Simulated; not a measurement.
# C₄H₁₂BN: one molecule under many settings

Aim: run C₄H₁₂BN under a spread of inputs, and see what each costs and gives.

The runs use an electronic-structure code, Gaussian basis; the settings change from run to run.

1 further run of the same task is left out (it didn't finish). Runs told in other sessions of the task aren't counted.

## Step 1: The molecule

The structure was relaxed beforehand with PBE0-D4 in a triple-zeta def2 set.

18 atoms, charge 0, spin multiplicity 1.

Atoms are counted from 1 here; the program's logs count them from 0.

Bond lengths: B1–N2 1.384 Å, B1–H7 1.195 Å, B1–H8 1.198 Å, N2–C3 1.463 Å, N2–H9 1.011 Å, C3–C4 1.518 Å, C3–C5 1.528 Å, C3–C6 1.527 Å, C4–H10 1.091 Å, C4–H11 1.092 Å, C4–H12 1.091 Å, C5–H13 1.092 Å, C5–H14 1.092 Å, C5–H15 1.094 Å, C6–H16 1.094 Å, C6–H17 1.092 Å, C6–H18 1.092 Å. Angles: N2–B1–H7 121.3°, N2–B1–H8 117.5°, H7–B1–H8 121.2°, B1–N2–C3 131.6°, B1–N2–H9 117.2°, C3–N2–H9 111.2°, N2–C3–C4 110.9°, N2–C3–C5 108.4°, N2–C3–C6 108.3°, C4–C3–C5 109.8°, C4–C3–C6 109.8°, C5–C3–C6 109.6°, C3–C4–H10 111.4°, C3–C4–H11 109.3°, C3–C4–H12 111.4°, H10–C4–H11 108.4°, H10–C4–H12 108.0°, H11–C4–H12 108.3° and more.

## Step 2: rPW86-PBE/def2-SVP

Set apart from the defaults: atoms shaken by 0.15 Å, rVV10 dispersion.

in.yaml

```yaml
crystal:
  periodic: [false, false, false]
  atoms:
    - {symbol: B, position_ang: [1.443578, -1.225618, 1.205466]}
    - {symbol: N, position_ang: [0.213204, -0.509667, 1.080606]}
    - {symbol: C, position_ang: [-0.127272, 0.004408, -0.283115]}
    - {symbol: C, position_ang: [0.288392, -0.692124, -1.533107]}
    - {symbol: C, position_ang: [0.156904, 1.775603, -0.278635]}
    - {symbol: C, position_ang: [-1.796375, 0.304115, 0.515752]}
    - {symbol: H, position_ang: [1.898094, -1.785778, 0.345931]}
    - {symbol: H, position_ang: [1.757656, -1.793590, 2.419976]}
    - {symbol: H, position_ang: [0.209318, 0.306719, 2.019416]}
    - {symbol: H, position_ang: [-0.109139, -1.755202, -1.285932]}
    - {symbol: H, position_ang: [-0.260895, 0.018199, -1.955269]}
    - {symbol: H, position_ang: [1.455316, -0.616651, -1.677041]}
    - {symbol: H, position_ang: [1.249509, 1.733826, -0.537883]}
    - {symbol: H, position_ang: [-0.293563, 1.932040, -1.137573]}
    - {symbol: H, position_ang: [0.209060, 2.330206, 0.655457]}
    - {symbol: H, position_ang: [-1.922618, 0.658162, 1.199785]}
    - {symbol: H, position_ang: [-1.929293, -1.187025, 0.254895]}
    - {symbol: H, position_ang: [-2.326436, 0.039950, -0.816767]}
basis:
  gaussian: {orbitals: def2-SVP}
hamiltonian: {xc: {name: rPW86-PBE}, dispersion: rvv10}
```

The run is started by

```bash
$ dft run in.yaml --threads 4 --pin off --events-out ev --progress --plain --max-ram 11315MiB
```

Standard output:

```text
Functional definition: rPW86-PBE+rVV10
  name "rPW86-PBE+rVV10"
  cite "Murray, Lee & Langreth, J. Chem. Theory Comput. 5, 2754 (2009) doi:10.1021/ct900365q"
  cite "Perdew, Burke & Ernzerhof, Phys. Rev. Lett. 77, 3865 (1996) doi:10.1103/PhysRevLett.77.3865"
  cite "Vydrov & Van Voorhis, J. Chem. Phys. 133, 244103 (2010) doi:10.1063/1.3521275"
  cite "Sabatini, Gorni & de Gironcoli, Phys. Rev. B 87, 041108(R) (2013) doi:10.1103/PhysRevB.87.041108"
  parent "pbe"
  exchange = rpw86_x
  correlation = pbe_c + rvv10(6.3, 0.0093)
1654 factors; their error is unknown
mean field evaluation 1: about -6481.0141 eV, gradient 9.1e1 eV
mean field evaluation 2: about -6417.1981 eV, gradient 1.6e2 eV
mean field evaluation 4: about -6502.3330 eV, gradient 1.3e1 eV
mean field evaluation 8: about -6502.7778 eV, gradient 3.6e-1 eV
mean field evaluation 16: about -6502.7138 eV, gradient 9.2e-3 eV
mean field -6502.71377750 eV, -238.9703236254 hartree, gradient 3.5e-5 eV, S^2 0.000000; 0 other end points of the search recorded, 0 dependent functions left out
reference -6502.71389571 eV, -238.9703279695 hartree; 24, 24 occupied and 120, 120 virtual orbitals, 1654 factors
Total energy: -6502.71389571 eV, -238.9703279695 hartree
```

It took 6 s on 4 threads of Arm Neoverse V2, shared host.

## Step 3: B3LYP5/cc-pVTZ

in.yaml

```yaml
crystal:
  periodic: [false, false, false]
  atoms:
    - {symbol: B, position_ang: [1.424921, -1.382227, 1.219094]}
    - {symbol: N, position_ang: [0.524286, -0.340860, 1.079829]}
    - {symbol: C, position_ang: [-0.178024, 0.186143, -0.090778]}
    - {symbol: C, position_ang: [0.183756, -0.599137, -1.339043]}
    - {symbol: C, position_ang: [0.215984, 1.651119, -0.269616]}
    - {symbol: C, position_ang: [-1.680639, 0.086250, 0.164909]}
    - {symbol: H, position_ang: [1.763477, -2.039681, 0.280720]}
    - {symbol: H, position_ang: [1.853580, -1.599371, 2.316767]}
    - {symbol: H, position_ang: [0.281505, 0.175119, 1.914072]}
    - {symbol: H, position_ang: [-0.086889, -1.651706, -1.238962]}
    - {symbol: H, position_ang: [-0.355154, -0.185314, -2.193766]}
    - {symbol: H, position_ang: [1.253510, -0.543689, -1.547895]}
    - {symbol: H, position_ang: [1.288691, 1.738786, -0.453801]}
    - {symbol: H, position_ang: [-0.319517, 2.097644, -1.110686]}
    - {symbol: H, position_ang: [-0.024309, 2.231031, 0.626304]}
    - {symbol: H, position_ang: [-1.959080, 0.635568, 1.069067]}
    - {symbol: H, position_ang: [-1.977983, -0.956304, 0.295280]}
    - {symbol: H, position_ang: [-2.245613, 0.507830, -0.669695]}
basis:
  gaussian: {orbitals: cc-pVTZ}
hamiltonian: {xc: {name: B3LYP5}}
output: {forces: true}
```

Launched as before.

Standard output (excerpt; [...] marks lines left out):

```text
Functional definition: B3LYP5
  name "B3LYP5"
  cite "Stephens, Devlin, Chabalowski & Frisch, J. Phys. Chem. 98, 11623 (1994) doi:10.1021/j100096a001"
  cite "Becke, Phys. Rev. A 38, 3098 (1988) doi:10.1103/PhysRevA.38.3098"
  cite "Lee, Yang & Parr, Phys. Rev. B 37, 785 (1988) doi:10.1103/PhysRevB.37.785"
  cite "Vosko, Wilk & Nusair, Can. J. Phys. 58, 1200 (1980) doi:10.1139/p80-159"
[...]
1763 factors; their error is unknown
[...]
mean field -6509.28758675 eV, -239.2119066595 hartree, gradient 3.0e-5 eV, S^2 0.000000; 0 other end points of the search recorded, 0 dependent functions left out
[...]
reference -6509.28789620 eV, -239.2119180316 hartree; 24, 24 occupied and 324, 324 virtual orbitals, 1763 factors
Total energy: -6509.28789620 eV, -239.2119180316 hartree
Atom 0 at     1.424921    -1.382227     1.219094 Å, force     0.194796    -0.205914     0.080297 eV/Å
[...]
Atom 8 at     0.281505     0.175119     1.914072 Å, force     0.008470    -0.001207     0.028878 eV/Å
Atom 9 at    -0.086889    -1.651706    -1.238962 Å, force     0.019156     0.051219    -0.034324 eV/Å
Atom 10 at    -0.355154    -0.185314    -2.193766 Å, force     0.033384    -0.035634     0.017179 eV/Å
Atom 11 at     1.253510    -0.543689    -1.547895 Å, force    -0.060753    -0.014857    -0.015738 eV/Å
Atom 12 at     1.288691     1.738786    -0.453801 Å, force    -0.047781     0.024305     0.005399 eV/Å
Atom 13 at    -0.319517     2.097644    -1.110686 Å, force     0.034703     0.006092     0.036673 eV/Å
Atom 14 at    -0.024309     2.231031     0.626304 Å, force     0.020514    -0.003329    -0.043870 eV/Å
Atom 15 at    -1.959080     0.635568     1.069067 Å, force    -0.011428    -0.030126    -0.036395 eV/Å
Atom 16 at    -1.977983    -0.956304     0.295280 Å, force    -0.014204     0.051911    -0.002479 eV/Å
Atom 17 at    -2.245613     0.507830    -0.669695 Å, force    -0.001691    -0.023533     0.044923 eV/Å
Dipole moment:    -0.292322     0.322527    -0.102602 e Å
```

Wall time 9 s (4 threads of Arm Neoverse V2, shared host); peak memory 1.4 GiB.

Largest force 0.306 eV/Å, dipole 2.15 D.

## Step 4: BHLYP/cc-pVTZ

Set apart from the defaults: high accuracy, the search for lower states set to full.

Changes to in.yaml since step 3:

```diff
@@ -23,3 +23,4 @@
   gaussian: {orbitals: cc-pVTZ}
-hamiltonian: {xc: {name: B3LYP5}}
-output: {forces: true}
+hamiltonian: {xc: {name: BHLYP}}
+accuracy: high
+scf: {lower_state_search: full}
```

Same command.

Standard output:

```text
Functional definition: BHLYP
  name "BHLYP"
  cite "Becke, J. Chem. Phys. 98, 1372 (1993) doi:10.1063/1.464304"
  cite "Becke, Phys. Rev. A 38, 3098 (1988) doi:10.1103/PhysRevA.38.3098"
  cite "Lee, Yang & Parr, Phys. Rev. B 37, 785 (1988) doi:10.1103/PhysRevB.37.785"
  parameter a = 0.5
  exchange = (1 - a)*b88_x + a*exact_x
  correlation = lyp_c
6443 factors; integrals over basis functions are off by at most 1.5e-8 eV
mean field evaluation 1: about -6500.3597 eV, gradient 6.4e1 eV
mean field evaluation 2: about -6500.5144 eV, gradient 6.4e1 eV
mean field evaluation 4: about -6509.3490 eV, gradient 1.0e1 eV
mean field evaluation 8: about -6509.5580 eV, gradient 4.8e-1 eV
mean field evaluation 16: about -6509.5585 eV, gradient 1.3e-4 eV
mean field -6509.55851112 eV, -239.2218629463 hartree, gradient 3.0e-8 eV, S^2 0.000000; 0 other end points of the search recorded, 0 dependent functions left out
reference -6509.55854557 eV, -239.2218642125 hartree; 24, 24 occupied and 324, 324 virtual orbitals, 6443 factors
Total energy: -6509.55854557 eV, -239.2218642125 hartree
```


## Step 5: PBE0-DH/ANO-RCC-VTZP

Set apart from the defaults: high accuracy.

Changes to in.yaml since step 4:

```diff
@@ -22,5 +22,4 @@
 basis:
-  gaussian: {orbitals: cc-pVTZ}
-hamiltonian: {xc: {name: BHLYP}}
+  gaussian: {orbitals: ANO-RCC-VTZP}
+hamiltonian: {xc: {name: PBE0-DH}}
 accuracy: high
-scf: {lower_state_search: full}
```

Same command.

Standard output (excerpt; [...] marks lines left out):

```text
Functional definition: PBE0-DH
  name "PBE0-DH"
  cite "Brémond & Adamo, J. Chem. Phys. 135, 024106 (2011) doi:10.1063/1.3604569"
  cite "Perdew, Burke & Ernzerhof, Phys. Rev. Lett. 77, 3865 (1996) doi:10.1103/PhysRevLett.77.3865"
[...]
6723 factors; integrals over basis functions are off by at most 2.9e-9 eV
[...]
mean field -6504.63534626 eV, -239.0409399750 hartree, gradient 2.9e-8 eV, S^2 0.000000; 0 other end points of the search recorded, 0 dependent functions left out
6 core orbitals not correlated: weight in the atoms' cores, before any rotation towards them, 1.000 or more for the frozen orbitals, at most 0.000 for the correlated occupied ones
reference -6504.63534983 eV, -239.0409401059 hartree; 18, 18 occupied and 324, 324 virtual orbitals, 6723 factors
second order -34.52079116 eV of doubles, -0.00000000 eV of singles
Total energy: -6508.95044872 eV, -239.1995170654 hartree
Relativity: scalar
```

Hardware: 4 threads of Arm Neoverse V2, shared host; peak memory 5.5 GiB.

## Step 6: HF/aug-cc-pVTZ

This run has atoms shaken by 0.15 Å, a grid of angular degree 23, a point charge of 0.50 e beside it, the search for lower states set to light.

in.yaml

```yaml
crystal:
  periodic: [false, false, false]
  atoms:
    - {symbol: B, position_ang: [1.422147, -1.347429, 1.379714]}
    - {symbol: N, position_ang: [0.563525, -0.418820, 1.025109]}
    - {symbol: C, position_ang: [-0.093106, 0.144604, -0.334311]}
    - {symbol: C, position_ang: [0.044373, -0.577694, -1.568750]}
    - {symbol: C, position_ang: [0.349467, 1.718026, -0.069803]}
    - {symbol: C, position_ang: [-1.511717, 0.155957, 0.049152]}
    - {symbol: H, position_ang: [1.839283, -2.095068, 0.299428]}
    - {symbol: H, position_ang: [1.782599, -1.680013, 2.366026]}
    - {symbol: H, position_ang: [0.244314, -0.093240, 2.256373]}
    - {symbol: H, position_ang: [0.168018, -1.689788, -1.157284]}
    - {symbol: H, position_ang: [-0.365523, -0.356370, -2.341268]}
    - {symbol: H, position_ang: [1.293246, -0.201810, -1.559090]}
    - {symbol: H, position_ang: [1.027201, 1.396114, -0.688924]}
    - {symbol: H, position_ang: [-0.417501, 2.292059, -1.020347]}
    - {symbol: H, position_ang: [0.239240, 2.425238, 0.625103]}
    - {symbol: H, position_ang: [-1.999975, 0.642948, 1.076181]}
    - {symbol: H, position_ang: [-2.214200, -0.864586, 0.368781]}
    - {symbol: H, position_ang: [-2.196069, 0.666778, -0.813506]}
basis:
  gaussian: {orbitals: aug-cc-pVTZ, final_grid: {core_spheres: 8, valence_spheres: 7, degree: 23}, point_charges: [{charge: 0.50, position_ang: [6.458, 0.232, -0.167]}]}
hamiltonian: {xc: {name: HF}}
scf: {lower_state_search: light}
```

The command is unchanged.

Standard output:

```text
Functional definition: HF
  name "HF"
  cite "Fock, Z. Phys. 61, 126 (1930) doi:10.1007/BF01340294"
  parent pbe
  exchange = exact_x
  correlation = 0
2288 factors; their error is unknown
mean field evaluation 1: about -6450.2720 eV, gradient 5.0e1 eV
mean field evaluation 2: about -6455.3053 eV, gradient 3.0e1 eV
mean field evaluation 4: about -6457.5164 eV, gradient 2.1e0 eV
mean field evaluation 8: about -6457.5337 eV, gradient 6.1e-2 eV
mean field -6457.54882453 eV, -237.3105422175 hartree, gradient 4.1e-5 eV, S^2 0.000000; 0 other end points of the search recorded, 0 dependent functions left out
reference -6457.54882453 eV, -237.3105422175 hartree; 24, 24 occupied and 528, 528 virtual orbitals, 2288 factors
Total energy: -6457.54882453 eV, -237.3105422175 hartree
```

It took 7 s on 4 threads of Arm Neoverse V2, shared host; peak memory 2 GiB.

(Continued in part 2 of 2.)
